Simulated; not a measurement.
**C₂H₅AlO: Born-Oppenheimer dynamics**

What does C₂H₅AlO do in its first 40 fs with a Langevin thermostat, with the temperature set to 500 K?

Program: an electronic-structure code, Gaussian basis. Level of theory: BLYP/def2-SVP with D3(BJ) dispersion. These are calculated values, not measurements.

## Step 1: Structure used throughout

The structure was relaxed beforehand with PBE0-D4 in a triple-zeta def2 set.

SMILES `[CH3][Al]1[CH2][O]1`, 9 atoms, charge 0, spin multiplicity 1.

Atoms are counted from 1 here; the program's logs count them from 0.

Bond lengths: C1–Al2 1.934 Å, C1–H5 1.093 Å, C1–H6 1.091 Å, C1–H7 1.094 Å, Al2–C3 1.883 Å, Al2–O4 1.707 Å, C3–O4 1.488 Å, C3–H8 1.091 Å, C3–H9 1.091 Å. Angles: Al2–C1–H5 110.3°, Al2–C1–H6 112.2°, Al2–C1–H7 110.1°, H5–C1–H6 108.5°, H5–C1–H7 107.6°, H6–C1–H7 108.1°, C1–Al2–C3 171.7°, C1–Al2–O4 139.6°, C3–Al2–O4 48.7°, Al2–C3–O4 59.5°, Al2–C3–H8 123.8°, Al2–C3–H9 123.8°, O4–C3–H8 112.4°, O4–C3–H9 112.4°, H8–C3–H9 110.7°, Al2–O4–C3 71.8°.

## Step 2: Dynamics

The input, in.yaml:

```yaml
crystal:
  periodic: [false, false, false]
  atoms:
    - {symbol: C, position_ang: [-0.670851, 1.320193, -1.081511]}
    - {symbol: Al, position_ang: [0.051345, -0.076663, 0.044160]}
    - {symbol: C, position_ang: [0.678725, -1.280205, 1.349332]}
    - {symbol: O, position_ang: [0.789341, -1.609532, -0.097895]}
    - {symbol: H, position_ang: [0.039713, 1.575000, -1.872095]}
    - {symbol: H, position_ang: [-0.900203, 2.225968, -0.517471]}
    - {symbol: H, position_ang: [-1.591178, 0.976783, -1.562074]}
    - {symbol: H, position_ang: [0.038540, -1.980490, 1.887682]}
    - {symbol: H, position_ang: [1.653168, -1.197355, 1.832773]}
basis:
  gaussian: {orbitals: def2-SVP}
hamiltonian: {xc: {name: BLYP}, dispersion: d3bj}
md: {timestep: 2 fs, n_steps: 20, ensemble: nvt_langevin, temperature: 500, initial_velocities: maxwell_boltzmann, friction: 0.01, seed: 957}
```

Run with:

```
$ dft run in.yaml --threads 2 --pin off --events-out ev --progress --plain --max-ram 4352MiB
```

What it wrote (excerpt; [...] marks lines left out):

```text
Functional definition: BLYP
  name "BLYP"
  cite "Becke, Phys. Rev. A 38, 3098 (1988) doi:10.1103/PhysRevA.38.3098"
  cite "Lee, Yang & Parr, Phys. Rev. B 37, 785 (1988) doi:10.1103/PhysRevB.37.785"
[...]
942 factors; their error is unknown
[...]
mean field -10791.94015260 eV, -396.5964855682 hartree, gradient 2.2e-5 eV, S^2 0.000000; 0 other end points of the search recorded, 0 dependent functions left out
[...]
reference -10791.94046293 eV, -396.5964969728 hartree; 19, 19 occupied and 66, 66 virtual orbitals, 942 factors
md step     0: t =     0.00 fs  T =   444.4 K  F+E_penalty+E_count = -10792.22978127 eV  E_kin = 0.517040 eV  (27 SCF iters)
[...]
md step     5: t =    10.00 fs  T =   256.7 K  F+E_penalty+E_count = -10792.02867203 eV  E_kin = 0.298586 eV  (29 SCF iters, 3 dispersion substeps)
[...]
md step    10: t =    20.00 fs  T =   211.1 K  F+E_penalty+E_count = -10792.04601603 eV  E_kin = 0.245574 eV  (30 SCF iters, 3 dispersion substeps)
[...]
md step    15: t =    30.00 fs  T =   355.3 K  F+E_penalty+E_count = -10792.16584665 eV  E_kin = 0.413303 eV  (30 SCF iters, 3 dispersion substeps)
[...]
md step    19: t =    38.00 fs  T =   178.8 K  F+E_penalty+E_count = -10791.94154078 eV  E_kin = 0.207972 eV  (30 SCF iters, 3 dispersion substeps)
[...]
md step    20: t =    40.00 fs  T =   213.7 K  F+E_penalty+E_count = -10791.95571636 eV  E_kin = 0.248558 eV  (29 SCF iters, 3 dispersion substeps)
Total energy: -10791.95603309 eV, -396.5970691654 hartree
Atom 0 at    -0.779642     1.169326    -1.156988 Å, force     1.911535    -0.739379    -1.839460 eV/Å
Atom 1 at     0.068172     0.023477     0.122077 Å, force    -0.112382    -0.747697     0.600977 eV/Å
Atom 2 at     0.749004    -1.289696     1.363259 Å, force    -1.106191    -0.515492     1.078824 eV/Å
Atom 3 at     0.709239    -1.612686    -0.026698 Å, force     0.142418     0.094774    -1.372522 eV/Å
Atom 4 at     0.175518     1.221775    -1.870682 Å, force    -1.580108     0.133347     0.751344 eV/Å
Atom 5 at    -0.932960     2.180677    -0.797655 Å, force    -0.550564     0.607919     0.025848 eV/Å
Atom 6 at    -1.593372     0.681462    -1.765730 Å, force     0.305651     0.538610     0.485146 eV/Å
Atom 7 at     0.083170    -1.981985     1.948644 Å, force     0.038086     0.417802     0.093243 eV/Å
Atom 8 at     1.717408    -1.293652     1.852849 Å, force     0.951554     0.210116     0.176600 eV/Å
Dipole moment:    -0.178120     0.558782    -0.112807 e Å
```

It took 22 s on 2 threads of Arm Neoverse V2, shared host.

## Step 3: Frames and traces

Step by step, with energies from the first frame:

```csv
time (fs),T (K),potential (meV),C1–H5 (Å)
0.0,444,0.0,1.093
2.0,303,167.6,1.038
4.0,244,194.7,1.100
6.0,225,238.0,1.179
8.0,220,311.7,1.190
10.0,257,201.1,1.115
12.0,222,284.3,1.022
14.0,216,237.6,1.067
16.0,261,216.4,1.172
18.0,169,268.2,1.202
20.0,211,183.8,1.130
22.0,171,233.5,1.038
24.0,193,149.4,1.072
26.0,241,128.7,1.160
28.0,256,143.8,1.195
30.0,355,63.9,1.151
32.0,309,97.7,1.065
34.0,235,216.3,1.038
36.0,245,171.6,1.117
38.0,179,288.2,1.195
40.0,214,274.1,1.193
```

Positions (Å) and forces (eV/Å) at 40.0 fs:

```xyz
9

C    -0.780    1.169   -1.157    1.912   -0.739   -1.839
Al    0.068    0.023    0.122   -0.112   -0.748    0.601
C     0.749   -1.290    1.363   -1.106   -0.515    1.079
O     0.709   -1.613   -0.027    0.142    0.095   -1.373
H     0.176    1.222   -1.871   -1.580    0.133    0.751
H    -0.933    2.181   -0.798   -0.551    0.608    0.026
H    -1.593    0.681   -1.766    0.306    0.539    0.485
H     0.083   -1.982    1.949    0.038    0.418    0.093
H     1.717   -1.294    1.853    0.952    0.210    0.177
```

## Step 4: Results

| quantity | value |
| --- | --- |
| length | 20 steps of 2.0 fs |
| temperature, first and last frame | 444, 214 K |
| temperature, second half | mean 237 K, from 171 to 355 K |
| swing of the potential | 312 meV |
| range of C1–H5 | 1.022 to 1.202 Å |

In words: The temperature starts at 444 K and ranges from 169 to 444 K; in so small a system it swings widely. The first value differs from the one set because the log counts other degrees of freedom than the draw of velocities did. C1–H5 swings most, by 0.18 Å; no bond breaks. A run of 40 fs gives no averages.
